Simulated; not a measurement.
# BIr: equation of state with PBEsol

BIr:

```xyz
2
Lattice="3.0421 0.0000 0.0000 -1.5211 2.6345 0.0000 0.0000 0.0000 2.7030" Properties=species:S:1:pos:R:3 pbc="T T T"
Ir    1.5211    0.8782    0.0000
B     0.0000    0.0000    1.3515
```

The cell comes from a database or a generator and needn't be the stable form of this composition.

* Program: an electronic-structure code
* Task: equation of state
* Functional: PBEsol
* Potentials or basis: built-in PAW
* Cutoff: 420 eV
* Density cutoff: 1680 eV
* k mesh: 10 × 10 × 10
* Occupations: fermi-dirac, width 0.05 eV
* Spin: no spin polarisation

The equilibrium volume is 10.65 Å³/atom, the bulk modulus at fixed shape and positions is 335 GPa and the pressure derivative of the bulk modulus is 4.5.

Energy against volume, from the lowest point:
```csv
volume (Å³/atom),energy (meV/atom)
10.182,23.19
10.398,6.35
10.615,0.00
10.832,3.03
11.048,14.46
11.265,33.40
11.481,59.05
```


Caveat: the cell was scaled at fixed shape and fractional positions, which overstates the stiffness of a crystal with free parameters, most of all of layers and chains. The run has no spin-orbit coupling, so splittings on Ir are missing.

Time and hardware: a run of the PBEsol equation of state behind this (2 atoms in its input) needed 17 s on one thread of Intel Xeon at 2.3 GHz. The host was shared with other jobs. The program was a development build.
